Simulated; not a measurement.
# AlBFH4NO: a short trajectory

Aim: follow AlBFH4NO for 50 steps with a Nosé-Hoover thermostat (500 K) and see how far bonds stretch and how energy moves between motion and potential.

Computed with an electronic-structure code, Gaussian basis. Level: revPBE/def2-SVP.

## (1) Structure used throughout

The geometry comes from an earlier relaxation with PBE0-D4 in a triple-zeta def2 set; it is a stationary point, not always the lowest conformer.

9 atoms, charge 0, spin multiplicity 1.

Atoms are counted from 1 here; the program's logs count them from 0.

Bond lengths: O1–B2 1.363 Å, O1–H6 0.960 Å, B2–F3 1.346 Å, B2–N4 1.414 Å, N4–Al5 1.793 Å, N4–H7 1.011 Å, Al5–H8 1.583 Å, Al5–H9 1.577 Å. Angles: B2–O1–H6 112.5°, O1–B2–F3 118.7°, O1–B2–N4 121.7°, F3–B2–N4 119.6°, B2–N4–Al5 129.7°, B2–N4–H7 112.8°, Al5–N4–H7 117.5°, N4–Al5–H8 115.7°, N4–Al5–H9 120.0°, H8–Al5–H9 124.3°.

## (2) Dynamics

in.yaml

```yaml
crystal:
  periodic: [false, false, false]
  atoms:
    - {symbol: O, position_ang: [1.544528, 1.102875, -1.280216]}
    - {symbol: B, position_ang: [0.430166, 0.771050, -0.568523]}
    - {symbol: F, position_ang: [-0.569544, 1.668285, -0.477207]}
    - {symbol: N, position_ang: [0.303230, -0.484016, 0.069926]}
    - {symbol: Al, position_ang: [-1.047719, -1.140487, 1.049326]}
    - {symbol: H, position_ang: [1.491508, 1.984059, -1.657102]}
    - {symbol: H, position_ang: [1.111934, -1.075882, -0.065400]}
    - {symbol: H, position_ang: [-0.838126, -2.604089, 1.614106]}
    - {symbol: H, position_ang: [-2.337379, -0.267992, 1.297890]}
basis:
  gaussian: {orbitals: def2-SVP}
hamiltonian: {xc: {name: revPBE}}
md: {timestep: 0.5 fs, n_steps: 50, ensemble: nvt_nose_hoover, temperature: 500, initial_velocities: maxwell_boltzmann, seed: 241}
```

Started as:

```
$ dft run in.yaml --threads 2 --pin off --events-out ev --progress --plain --max-ram 4352MiB
```

What it wrote, shortened:

```text
Functional definition: revPBE
  name "revPBE"
  cite "Zhang & Yang, Phys. Rev. Lett. 80, 890 (1998) doi:10.1103/PhysRevLett.80.890"
  cite "Perdew, Burke & Ernzerhof, Phys. Rev. Lett. 77, 3865 (1996) doi:10.1103/PhysRevLett.77.3865"
[...]
1042 factors; their error is unknown
[...]
mean field -13585.80033884 eV, -499.2689536660 hartree, gradient 7.3e-6 eV, S^2 0.000000; 0 other end points of the search recorded, 0 dependent functions left out
[...]
reference -13585.80038875 eV, -499.2689555002 hartree; 23, 23 occupied and 71, 71 virtual orbitals, 1042 factors
md step     0: t =     0.00 fs  T =   500.0 K  F+E_penalty+E_count = -13585.80033884 eV  E_kin = 0.452410 eV  conserved = -13585.34792884 eV  (28 SCF iters)
[...]
md step    12: t =     6.00 fs  T =   306.3 K  F+E_penalty+E_count = -13585.62389047 eV  E_kin = 0.277143 eV  conserved = -13585.34690062 eV  (29 SCF iters)
[...]
md step    24: t =    12.00 fs  T =   247.5 K  F+E_penalty+E_count = -13585.57042109 eV  E_kin = 0.223913 eV  conserved = -13585.34738348 eV  (29 SCF iters)
[...]
md step    36: t =    18.00 fs  T =   243.4 K  F+E_penalty+E_count = -13585.56571396 eV  E_kin = 0.220253 eV  conserved = -13585.34762130 eV  (30 SCF iters)
[...]
md step    48: t =    24.00 fs  T =   326.5 K  F+E_penalty+E_count = -13585.63807054 eV  E_kin = 0.295446 eV  conserved = -13585.34741695 eV  (30 SCF iters)
[...]
md step    49: t =    24.50 fs  T =   323.8 K  F+E_penalty+E_count = -13585.63517378 eV  E_kin = 0.292963 eV  conserved = -13585.34729533 eV  (29 SCF iters)
[...]
md step    50: t =    25.00 fs  T =   321.6 K  F+E_penalty+E_count = -13585.63281299 eV  E_kin = 0.290965 eV  conserved = -13585.34722908 eV  (30 SCF iters)
Total energy: -13585.63286336 eV, -499.2627990556 hartree
Atom 0 at     1.507971     1.056822    -1.338699 Å, force    -0.231817     0.220873     0.124110 eV/Å
Atom 1 at     0.428056     0.772815    -0.506349 Å, force     0.419284     0.420632    -0.730649 eV/Å
Atom 2 at    -0.630950     1.674667    -0.450672 Å, force     0.847857    -0.861974     0.166603 eV/Å
Atom 3 at     0.461873    -0.489290     0.190202 Å, force     0.192438    -0.516107    -0.117484 eV/Å
Atom 4 at    -1.061627    -1.116902     0.999739 Å, force     0.049376    -0.474921    -0.171151 eV/Å
Atom 5 at     1.449384     1.901783    -1.826377 Å, force    -0.178884    -0.158898     0.217089 eV/Å
Atom 6 at     1.298757    -1.099445    -0.053689 Å, force    -1.171885     0.957099     0.327366 eV/Å
Atom 7 at    -1.235102    -2.745561     1.210004 Å, force     0.106817     0.607511     0.042315 eV/Å
Atom 8 at    -2.157082     0.013034     1.276890 Å, force    -0.033186    -0.194214     0.141801 eV/Å
Dipole moment:     0.205549    -0.034350    -0.083166 e Å
```

It took 77 s on 2 threads of Arm Neoverse V1, shared host.

## (3) Frames and traces

Every 4 steps, with energies from the start:

```csv
time (fs),T (K),potential (meV),conserved (meV),Al5–H9 (Å)
0.0,500,0.0,0.00,1.577
2.0,428,65.9,0.83,1.539
4.0,380,108.6,0.32,1.532
6.0,306,176.4,1.03,1.561
8.0,315,167.7,0.29,1.608
10.0,277,202.9,0.64,1.649
12.0,247,229.9,0.55,1.667
14.0,221,253.8,0.58,1.655
16.0,199,275.2,0.94,1.617
18.0,243,234.6,0.31,1.571
20.0,248,231.5,0.88,1.539
22.0,302,183.4,0.36,1.540
24.0,327,162.3,0.51,1.574
```

Positions (Å) and forces (eV/Å) at 25.0 fs:

```xyz
9

O     1.508    1.057   -1.339   -0.232    0.221    0.124
B     0.428    0.773   -0.506    0.419    0.421   -0.731
F    -0.631    1.675   -0.451    0.848   -0.862    0.167
N     0.462   -0.489    0.190    0.192   -0.516   -0.117
Al   -1.062   -1.117    1.000    0.049   -0.475   -0.171
H     1.449    1.902   -1.826   -0.179   -0.159    0.217
H     1.299   -1.099   -0.054   -1.172    0.957    0.327
H    -1.235   -2.746    1.210    0.107    0.608    0.042
H    -2.157    0.013    1.277   -0.033   -0.194    0.142
```

## (4) Results

| quantity | value |
| --- | --- |
| length | 50 steps of 0.5 fs |
| temperature, first and last frame | 500, 322 K |
| temperature, second half | mean 257 K, from 195 to 328 K |
| swing of the potential | 278 meV |
| largest change of the conserved energy | 1.03 meV |
| range of Al5–H9 | 1.530 to 1.667 Å |

From 500 K at the start the temperature swings between 195 and 500 K: with 9 atoms it has no steady value yet; starting near a minimum, about half of the kinetic energy flows into the potential. The conserved energy moves by 1.03 meV, 0.4 % of the potential's swing, so the step is short enough for this stretch. Al5–H9 swings most, by 0.14 Å; no bond breaks. A run of 25 fs gives no averages.
